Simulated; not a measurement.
# Ta4Ga: what a guessed cell relaxes into, part 2 of 4

Aim: relax a trial structure of Ta4Ga and see where it ends, then test the end with a random kick.

DFT PBE, scalar-relativistic, plane waves, PAW.

## Step 4: Relaxation on the finer mesh

The end of the coarse run is made exact in the group found at a tolerance of 0.06 Å and reduced to its primitive cell.

Input file input.yaml:

```yaml
crystal:
  lattice:
    - [-2.9608362141, 2.9608362141, 2.9608362141]
    - [2.9608362141, -2.9608362141, 2.9608362141]
    - [2.9608362141, 2.9608362141, -2.9608362141]
  atoms:
    - { symbol: Ta, position: [0.0, 0.0, 0.5] }
    - { symbol: Ta, position: [0.0, 0.5, 0.0] }
    - { symbol: Ta, position: [0.5, 0.0, 0.0] }
    - { symbol: Ta, position: [0.5, 0.5, 0.5] }
    - { symbol: Ga, position: [0.0, 0.0, 0.0] }
basis:
  ecutwfc: 420
kpoints:
  mp_grid: { grid: [10, 10, 10] }
hamiltonian:
  xc: pbe
scf:
  occupations: { method: gaussian, width: 0.1 }
output:
  forces: true
  stress: true
  eigenvalues: true
relax:
  adjacent_minimum: "off"
  f_tol: 0.01
  max_steps: 80
  cell: { stress_tol: 0.05 }
```

Run with:

```console
$ dft run input.yaml --threads 1 --pin off --max-ram 2560MiB --backend cpu --events-out ev --progress --plain --runs-dir out
```

Log:

```text
Warning: RAYON_NUM_THREADS=1 ignored (pool sized by the plan → 1); use --threads N
Engine: dft, x86_64-unknown-linux-gnu
Pseudopotentials: kind: paw
Pseudopotential: Ta, paw, valence charge 13, recommended cutoff 420 eV (normal), Ta.paw
Pseudopotential: Ga, paw, valence charge 13, recommended cutoff 420 eV (normal), Ga.paw
Functional definition: PBE
  parameter kappa = 0.804
  parameter beta = 0.06672455060314922
  exchange = pbe_x(kappa = kappa, mu = beta*pi^2/3)
  correlation = pbe_c(beta = beta)
Crystal: 5 atoms, lattice volume = 103.825 Å³
Basis set: ecut = 420 eV, 1985 PW (Γ), exchange–correlation on 72×72×72 points (8 copies of the dense FFT grid, shifted against one another)
Bands: 39, of which v1, the nominal top of the filled ones, is band 33 counted from 1 (32 counted from 0)
Symmetry: 48 space group operations
Space group: Im-3m (ITA 229), of the structure as read, at distance tolerance 4.7e-5 Å
k-points: 47 of 1000
Non-local potential: Ta, projectors of the file, l = 0: 3, l = 1: 2, l = 2: 2, l = 3: 1
Non-local potential: Ga, projectors of the file, l = 0: 2, l = 1: 2, l = 2: 3, l = 3: 1
PAW form: soft (Blöchl's): semilocal exchange-correlation on the pseudo side does not see the compensation charge
PAW one-centre angular grid: Ta, 590 points (default); XC on 64 Gauss nodes
PAW one-centre angular grid: Ga, 590 points (default); XC on 64 Gauss nodes
Initial density: superposition of atomic densities (neutral atoms: chi_scale 0, normalization atom), corrected by the library's trained network
Initial wavefunctions: pseudopotential atomic-orbital guess
Functional: x = pbe(κ = 0.804, μ = 0.2195149727645171), c = pbe(β = 0.06672455060314922)
SCF iter   1: F=—  HF=-43507.142876 eV  |F-HF|=—  |Δ(HF+E_count)|=         —  Δρ=4.89e-3  dr2=3.26e-2  ethr=1.77e-3  ⟨swp⟩=5.6  Hψ=7203  notcnv=0
preconditioner: auto → Kerker (q_TF=auto, 2.523 Å⁻¹)  [metal: Δε(μ)=0.014 eV  Ē_g=7.599 eV  σ=0.100 eV  W_gap=0.08  n_scr=18 (ndim 8)  ℏωp=20.9 eV  f_vac=0.000  D(μ)=4.59/eV (n_scr^D=42)]
SCF iter   2: F=—  HF=-43507.138577 eV  |F-HF|=—  |Δ(HF+E_count)|=   4.30e-3  Δρ=2.77e-3  dr2=1.13e-2  ethr=5.01e-5  ⟨swp⟩=1.1  Hψ=2213  notcnv=0  defer=1
SCF iter   3: F=—  HF=-43507.137049 eV  |F-HF|=—  |Δ(HF+E_count)|=   1.53e-3  Δρ=1.24e-3  dr2=1.56e-3  ethr=1.74e-5  ⟨swp⟩=2.0  Hψ=2543  notcnv=0  defer=1
SCF iter   4: F=—  HF=-43507.135933 eV  |F-HF|=—  |Δ(HF+E_count)|=   1.12e-3  Δρ=3.16e-4  dr2=8.10e-5  ethr=2.41e-6  ⟨swp⟩=2.0  Hψ=2489  notcnv=0  defer=1
SCF iter   5: F=—  HF=-43507.135948 eV  |F-HF|=—  |Δ(HF+E_count)|=   1.59e-5  Δρ=5.22e-5  dr2=2.45e-6  ethr=1.25e-7  ⟨swp⟩=2.0  Hψ=2553  notcnv=0  defer=1
SCF iter   6: F=—  HF=-43507.135948 eV  |F-HF|=—  |Δ(HF+E_count)|=   1.14e-7  Δρ=1.95e-5  dr2=3.90e-7  ethr=3.77e-9  ⟨swp⟩=2.0  Hψ=2164  notcnv=0  defer=1
SCF iter   7: F=-43507.135949 eV  HF=-43507.135949 eV  |F-HF|=2.28e-9  |Δ(HF+E_count)|=   1.38e-7  Δρ=5.60e-6  dr2=3.35e-8  ethr=1.54e-10  ⟨swp⟩=9.8  Hψ=7343  notcnv=0
SCF 1 converged in 7 iterations: F = -43507.135949 eV  dr2 = 3.35e-8
relax step   1: F+E_penalty+E_count = -43507.13594852 eV  Δ(F+E_penalty+E_count) = +0.000e0 eV  max|allowed force component| = 7.941e-30 eV/Å  Δτ_max = 0.0000 Å  P = -0.268 GPa  Ω = 103.825 Å³  (7 SCF iters, dr2 threshold 1.00e-7 eV, accepted)
Crystal: 5 atoms, lattice volume = 103.359 Å³
Initial density: handed on by an earlier stage of this run
Initial wavefunctions: those handed on with the density
iter 1 solved again at ethr=9.64e-8 eV; its pass at ethr=3.10e-3 eV (dr2=6.27e-5 eV) is discarded
SCF iter   1: F=—  HF=-43507.135966 eV  |F-HF|=—  |Δ(HF+E_count)|=         —  Δρ=2.88e-4  dr2=7.52e-5  ethr=9.64e-8  ⟨swp⟩=3.0  Hψ=9187  notcnv=0
preconditioner: auto → Kerker (q_TF=auto, 2.525 Å⁻¹)  [metal: Δε(μ)=0.016 eV  Ē_g=7.646 eV  σ=0.100 eV  W_gap=0.09  n_scr=18 (ndim 8)  ℏωp=21.0 eV  f_vac=0.000  D(μ)=4.47/eV (n_scr^D=42)]
SCF iter   2: F=—  HF=-43507.135962 eV  |F-HF|=—  |Δ(HF+E_count)|=   4.37e-6  Δρ=1.30e-4  dr2=1.88e-5  ethr=9.64e-8  ⟨swp⟩=2.0  Hψ=2254  notcnv=0
SCF iter   3: F=—  HF=-43507.135956 eV  |F-HF|=—  |Δ(HF+E_count)|=   6.08e-6  Δρ=6.58e-5  dr2=4.29e-6  ethr=2.90e-8  ⟨swp⟩=2.0  Hψ=2565  notcnv=0
SCF iter   4: F=—  HF=-43507.135953 eV  |F-HF|=—  |Δ(HF+E_count)|=   2.22e-6  Δρ=2.28e-5  dr2=6.52e-7  ethr=6.61e-9  ⟨swp⟩=2.0  Hψ=2521  notcnv=0
SCF iter   5: F=-43507.135954 eV  HF=-43507.135954 eV  |F-HF|=8.61e-9  |Δ(HF+E_count)|=   2.65e-8  Δρ=4.24e-6  dr2=3.08e-8  ethr=2.76e-10  ⟨swp⟩=5.1  Hψ=6180  notcnv=0
SCF 2 converged in 5 iterations: F = -43507.135954 eV  dr2 = 3.08e-8
relax step   2: F+E_penalty+E_count = -43507.13595351 eV  Δ(F+E_penalty+E_count) = -4.987e-6 eV  max|allowed force component| = 4.554e-29 eV/Å  Δτ_max = 0.0000 Å  P = +0.364 GPa  Ω = 103.359 Å³  energy of the carried Pulay correction = +1.420e-4 eV  (5 SCF iters, dr2 threshold 1.79e-7 eV, rejected (line search))
Crystal: 5 atoms, lattice volume = 103.627 Å³
iter 1 solved again at ethr=3.30e-8 eV; its pass at ethr=3.10e-3 eV (dr2=2.15e-5 eV) is discarded
SCF iter   1: F=—  HF=-43507.136171 eV  |F-HF|=—  |Δ(HF+E_count)|=         —  Δρ=1.66e-4  dr2=2.50e-5  ethr=3.30e-8  ⟨swp⟩=3.0  Hψ=9200  notcnv=0
preconditioner: auto → Kerker (q_TF=auto, 2.524 Å⁻¹)  [metal: Δε(μ)=0.007 eV  Ē_g=7.652 eV  σ=0.100 eV  W_gap=0.04  n_scr=18 (ndim 8)  ℏωp=21.0 eV  f_vac=0.000  D(μ)=4.47/eV (n_scr^D=42)]
SCF iter   2: F=—  HF=-43507.136183 eV  |F-HF|=—  |Δ(HF+E_count)|=   1.21e-5  Δρ=7.41e-5  dr2=6.12e-6  ethr=3.30e-8  ⟨swp⟩=2.0  Hψ=2237  notcnv=0
SCF iter   3: F=—  HF=-43507.136176 eV  |F-HF|=—  |Δ(HF+E_count)|=   7.54e-6  Δρ=3.76e-5  dr2=1.41e-6  ethr=9.41e-9  ⟨swp⟩=2.0  Hψ=2554  notcnv=0
SCF iter   4: F=—  HF=-43507.136175 eV  |F-HF|=—  |Δ(HF+E_count)|=   7.06e-7  Δρ=1.31e-5  dr2=2.12e-7  ethr=2.17e-9  ⟨swp⟩=2.0  Hψ=2529  notcnv=0
SCF iter   5: F=—  HF=-43507.136175 eV  |F-HF|=—  |Δ(HF+E_count)|=   1.09e-8  Δρ=2.39e-6  dr2=1.00e-8  ethr=3.25e-10  ⟨swp⟩=2.0  Hψ=2595  notcnv=0
SCF iter   6: F=—  HF=-43507.136175 eV  |F-HF|=—  |Δ(HF+E_count)|=  7.86e-10  Δρ=9.36e-7  dr2=1.16e-9  ethr=1.54e-11  ⟨swp⟩=2.0  Hψ=2368  notcnv=0
SCF iter   7: F=-43507.136175 eV  HF=-43507.136175 eV  |F-HF|=5.82e-11  |Δ(HF+E_count)|=  1.02e-10  Δρ=2.05e-7  dr2=3.31e-11  ethr=1.00e-12  ⟨swp⟩=3.4  Hψ=7482  notcnv=0
SCF 3 converged in 7 iterations: F = -43507.136175 eV  dr2 = 3.31e-11
relax step   3: F+E_penalty+E_count = -43507.13617489 eV  Δ(F+E_penalty+E_count) = -2.264e-4 eV  max|allowed force component| = 8.401e-30 eV/Å  Δτ_max = 0.0000 Å  P = -0.001 GPa  Ω = 103.627 Å³  energy of the carried Pulay correction = +6.021e-5 eV  (7 SCF iters, accepted)
Initial wavefunctions: pseudopotential atomic-orbital guess (no wavefunctions were taken with the density)
iter 1 solved again at ethr=9.40e-9 eV; its pass at ethr=3.10e-3 eV (dr2=6.11e-6 eV) is discarded
SCF iter   1: F=—  HF=-43507.136115 eV  |F-HF|=—  |Δ(HF+E_count)|=         —  Δρ=2.57e-6  dr2=9.42e-10  ethr=9.40e-9  ⟨swp⟩=4.4  Hψ=13525  notcnv=0
preconditioner: auto → Kerker (q_TF=auto, 2.524 Å⁻¹)  [metal: Δε(μ)=0.006 eV  Ē_g=7.649 eV  σ=0.100 eV  W_gap=0.04  n_scr=18 (ndim 8)  ℏωp=21.0 eV  f_vac=0.000  D(μ)=4.47/eV (n_scr^D=42)]
SCF iter   2: F=—  HF=-43507.136127 eV  |F-HF|=—  |Δ(HF+E_count)|=   1.15e-5  Δρ=1.56e-6  dr2=6.74e-10  ethr=1.45e-12  ⟨swp⟩=3.1  Hψ=3848  notcnv=0
SCF iter   3: F=—  HF=-43507.136127 eV  |F-HF|=—  |Δ(HF+E_count)|=  2.91e-10  Δρ=4.69e-7  dr2=4.67e-11  ethr=1.00e-12  ⟨swp⟩=5.3  Hψ=7495  notcnv=0
SCF iter   4: F=-43507.136127 eV  HF=-43507.136127 eV  |F-HF|=1.46e-11  |Δ(HF+E_count)|=  1.46e-11  Δρ=7.69e-8  dr2=4.60e-12  ethr=1.00e-12  ⟨swp⟩=4.0  Hψ=5862  notcnv=0
SCF 4 converged in 4 iterations: F = -43507.136127 eV  dr2 = 4.60e-12
relax step   4: F+E_penalty+E_count = -43507.13612704 eV  Δ(F+E_penalty+E_count) = +4.785e-5 eV  max|allowed force component| = 6.206e-30 eV/Å  Δτ_max = 0.0000 Å  P = -0.002 GPa  Ω = 103.627 Å³  stress off target by 1.63e-3 GPa  SCF on the basis re-selected at this cell (its energy is not comparable with the rows above)  (4 SCF iters)
basis re-selected at this cell: Δ(F+E_penalty+E_count) = +4.785e-5 eV, ΔP = -0.001 GPa vs the last step (what re-selecting the basis moved, of the pressure what is left beyond the Pulay correction that the steps carried, after the strain that the cell walked since its last selection, with what the two solves' SCF thresholds leave and, on support functions, any second-order correction that the steps lacked; it is no measure of the basis error at this ecutwfc). This SCF's stress stands 1.63e-3 GPa from its target on what of the cell is left free (relax.cell.stress_tol is 5.00e-2 GPa) and its largest allowed force component is 6.21e-30 eV/Å (relax.f_tol is 1.00e-2 eV/Å): within both
SCF converged after 4 iterations
Free energy (F): -43507.136127 eV
Harris-Foulkes:  -43507.136127 eV  (|F-HF|=1.46e-11)
Internal energy: -43507.113773 eV  (E = F + TS)
E sigma→0 (E₀):  -43507.124950 eV
Entropy (-TS):   -0.022354 eV (-4.471 meV/atom)
Fermi energy:    14.473253 eV
--- Per-component energies (eV) ---
  E_band       = -630.936841
  E_kinetic    = 1572.251934
  E_local      = -4988.780874  (includes V_loc(G=0)·N_el)
  E_nonlocal   = 477.910414
  E_hartree    = 2013.212875
  E_xc         = -940.236183
  E_vxc        = -870.439869  (∫ρ·V_xc dr)
  E_paw        = -35566.707469  (= ΣΔE_a)
  E_vpaw       = -848.304873  (= ΣTr[D̂ρ^β])
  E_aug_tail   = 0.000569  (compensation charges beyond the density's cutoff)
  E_ewald      = -6074.765041
  E_smearing   = -0.022354  (= −TS)
  E_closure    = -0.000000  (closes the sum)
  Σ components = -43507.136127   (vs F -43507.136127, Δ=0.00e0)
--- Forces (eV/Å), atoms counted from 1 ---
  atom   1  Ta     0.00000000    -0.00000000     0.00000000
  atom   2  Ta     0.00000000    -0.00000000     0.00000000
  atom   3  Ta     0.00000000    -0.00000000    -0.00000000
  atom   4  Ta     0.00000000     0.00000000    -0.00000000
  atom   5  Ga     0.00000000    -0.00000000    -0.00000000
  max |Σ_I F_I| component: 7.31e-29 eV/Å
--- Stress (GPa, compression-positive) ---
       -0.001630      -0.000000       0.000000
       -0.000000      -0.001630       0.000000
        0.000000       0.000000      -0.001630
  P = ⅓ Tr σ = -0.0016 GPa (-0.016 kbar)
--- Band table (eV; the first three rows and the last of 47) ---
  k-point 0: bands = ["-53.4133", "-53.3479", "-53.3479", "-53.3479", "-20.2036", "-20.2036", "-20.2036", "-20.1118", "-20.1118", "-20.1118", "-19.6306", "-19.6306", "-19.6306", "-19.5880", "-19.5048", "-19.5048", "-0.1517", "-0.1517", "-0.1517", "-0.0238", "-0.0238", "4.8877", "9.7097", "11.3766", "11.3766", "12.2639", "12.2639", "12.7586", "12.7586", "12.7586", "14.6173", "14.6173", "14.6173", "16.4102", "16.4102", "16.4102", "16.8217", "16.8217", "16.8217"]
  k-point 1: bands = ["-53.4117", "-53.3495", "-53.3480", "-53.3480", "-20.1993", "-20.1980", "-20.1883", "-20.1063", "-20.1055", "-20.0971", "-19.6452", "-19.6436", "-19.6280", "-19.6003", "-19.5198", "-19.5109", "-0.1507", "-0.1467", "-0.1417", "-0.0221", "-0.0220", "4.9925", "9.7893", "11.4148", "11.4411", "12.3095", "12.3377", "12.5363", "12.6493", "12.8355", "14.4326", "14.4332", "14.5526", "16.2548", "16.4784", "16.6035", "16.6736", "16.7469", "16.9761"]
  k-point 2: bands = ["-53.4071", "-53.3541", "-53.3480", "-53.3480", "-20.1899", "-20.1861", "-20.1438", "-20.0863", "-20.0828", "-20.0544", "-19.6870", "-19.6813", "-19.6394", "-19.6206", "-19.5632", "-19.5252", "-0.1482", "-0.1340", "-0.1152", "-0.0175", "-0.0172", "5.2949", "9.9860", "11.4779", "11.5188", "12.1499", "12.2977", "12.4467", "12.5582", "13.0554", "14.0641", "14.3537", "14.3863", "15.7984", "16.2200", "16.2736", "16.6871", "16.7981", "17.3276"]
  k-point 46: bands = ["-53.3803", "-53.3803", "-53.3803", "-53.3160", "-20.3361", "-20.1845", "-20.1845", "-20.0922", "-20.0922", "-20.0922", "-19.6105", "-19.6105", "-19.6105", "-19.5528", "-19.5528", "-19.5528", "-0.0378", "-0.0378", "-0.0378", "0.0101", "0.0101", "8.3937", "9.2239", "9.2239", "9.2239", "12.1956", "12.1956", "12.1956", "12.9113", "12.9113", "12.9113", "13.9836", "13.9836", "15.5013", "15.5013", "15.5013", "16.2612", "16.2612", "16.2612"]
--- Relaxed structure (3 steps of the walk, 2 accepted, 1 SCFs on fresh bases) ---
  F+E_penalty+E_count = -43507.13612704 eV   max|allowed force component| = 6.206e-30 eV/Å   (the final SCF, on the basis selected at the relaxed cell)
  cell:  # Å, volume = 103.6274 Å³
    - [-2.9589544009309243, 2.9589544009309243, 2.9589544009309243]
    - [2.9589544009309243, -2.9589544009309243, 2.9589544009309243]
    - [2.9589544009309243, 2.9589544009309243, -2.9589544009309243]
  atoms:
    - { symbol: Ta, position: [0.0, 0.0, 0.5] }
    - { symbol: Ta, position: [0.0, 0.5, 0.0] }
    - { symbol: Ta, position: [0.5, 0.0, 0.0] }
    - { symbol: Ta, position: [0.5, 0.5, 0.5] }
    - { symbol: Ga, position: [-1.8641481363845456e-48, -2.873253119303453e-47, -3.0319368036403193e-47] }
```

Run time: 19 s. Hardware: 1 thread of Intel Xeon 6975P-C (Granite Rapids), shared host; peak memory 0.48 GiB.

The steps of the relaxation:

```
step  E - E(step 1) (eV/cell)  largest force component (eV/Å)  pressure (GPa)  volume (Å³)
   1                   0.0000                          0.0000           -0.27       103.83
   2                   0.0000                          0.0000            0.36       103.36
   3                  -0.0002                          0.0000            0.00       103.63
   4                  -0.0002                          0.0000            0.00       103.63
```

Step 1 is the start. Step 4 repeats the geometry before it on a plane-wave basis chosen anew for that cell, so its energy need not be comparable with the rows above. Step 2 was tried and not accepted.

Lengths and angles in the start's conventional setting:

|  | before | after | change |
| --- | --- | --- | --- |
| a (Å) | 5.922 | 5.918 | -0.1 % |
| b (Å) | 5.922 | 5.918 | -0.1 % |
| c (Å) | 5.922 | 5.918 | -0.1 % |
| volume (Å³/atom) | 20.77 | 20.73 | -0.2 % |
| shortest distance (Å) | 2.564 | 2.563 | -0.1 % |
| space group (0.01 Å) | Im-3m | Im-3m | same |

The run keeps the 48 symmetry operations of the start, so it could not have lowered the symmetry.

## Step 5: Kick test: the unmoved cell on a coarse mesh

Input file input.yaml:

```yaml
crystal:
  lattice:
    - [-2.9589544009, 2.9589544009, 2.9589544009]
    - [2.9589544009, -2.9589544009, 2.9589544009]
    - [5.9179088019, 5.9179088019, 0.0]
  atoms:
    - { symbol: Ta, position: [0.75, 0.75, 0.25] }
    - { symbol: Ta, position: [0.25, 0.25, 0.75] }
    - { symbol: Ta, position: [1.0, 0.5, 0.0] }
    - { symbol: Ta, position: [0.5, 0.0, 0.5] }
    - { symbol: Ta, position: [0.5, 1.0, 1.0] }
    - { symbol: Ta, position: [0.0, 0.5, 0.5] }
    - { symbol: Ta, position: [0.25, 0.25, 0.25] }
    - { symbol: Ta, position: [0.75, 0.75, 0.75] }
    - { symbol: Ga, position: [0.5, 0.5, 0.5] }
    - { symbol: Ga, position: [0.0, 0.0, 0.0] }
basis:
  ecutwfc: 420
kpoints:
  mp_grid: { grid: [4, 4, 4] }
hamiltonian:
  xc: pbe
scf:
  occupations: { method: gaussian, width: 0.2 }
  lower_state_search: "off"
output:
  forces: true
  stress: true
  eigenvalues: true
```

Run with:

```console
$ dft run input.yaml --threads 1 --pin off --max-ram 2560MiB --backend cpu --events-out ev --progress --plain --runs-dir out
```

Log, cut to the lines that bear on the results:

```text
Warning: RAYON_NUM_THREADS=1 ignored (pool sized by the plan → 1); use --threads N
[...]
[... 4 set-up lines as earlier in the session ...]
[...]
Crystal: 10 atoms, lattice volume = 207.255 Å³
[...]
  atom   5  Ta     0.00000000     0.00000000    -0.00000000
  atom   6  Ta     0.00000000     0.00000000     0.00000000
  atom   7  Ta     0.00000000     0.00000000     0.00000000
  atom   8  Ta     0.00000000     0.00000000     0.00000000
[...]
--- Stress (GPa, compression-positive) ---
       -0.052596       0.188541       0.000000
        0.188541      -0.052596       0.000000
        0.000000       0.000000       0.454975
  P = ⅓ Tr σ = 0.1166 GPa (1.166 kbar)
--- Band table (eV; the first three rows and the last of 21) ---
[...]
```

It took 8.3 s on 1 thread of Intel Xeon 6975P-C (Granite Rapids), shared host; peak memory 0.6 GiB.

The cell holds 10 atoms, 2 times the relaxed one.

(Part 2 of 4 ends here.)
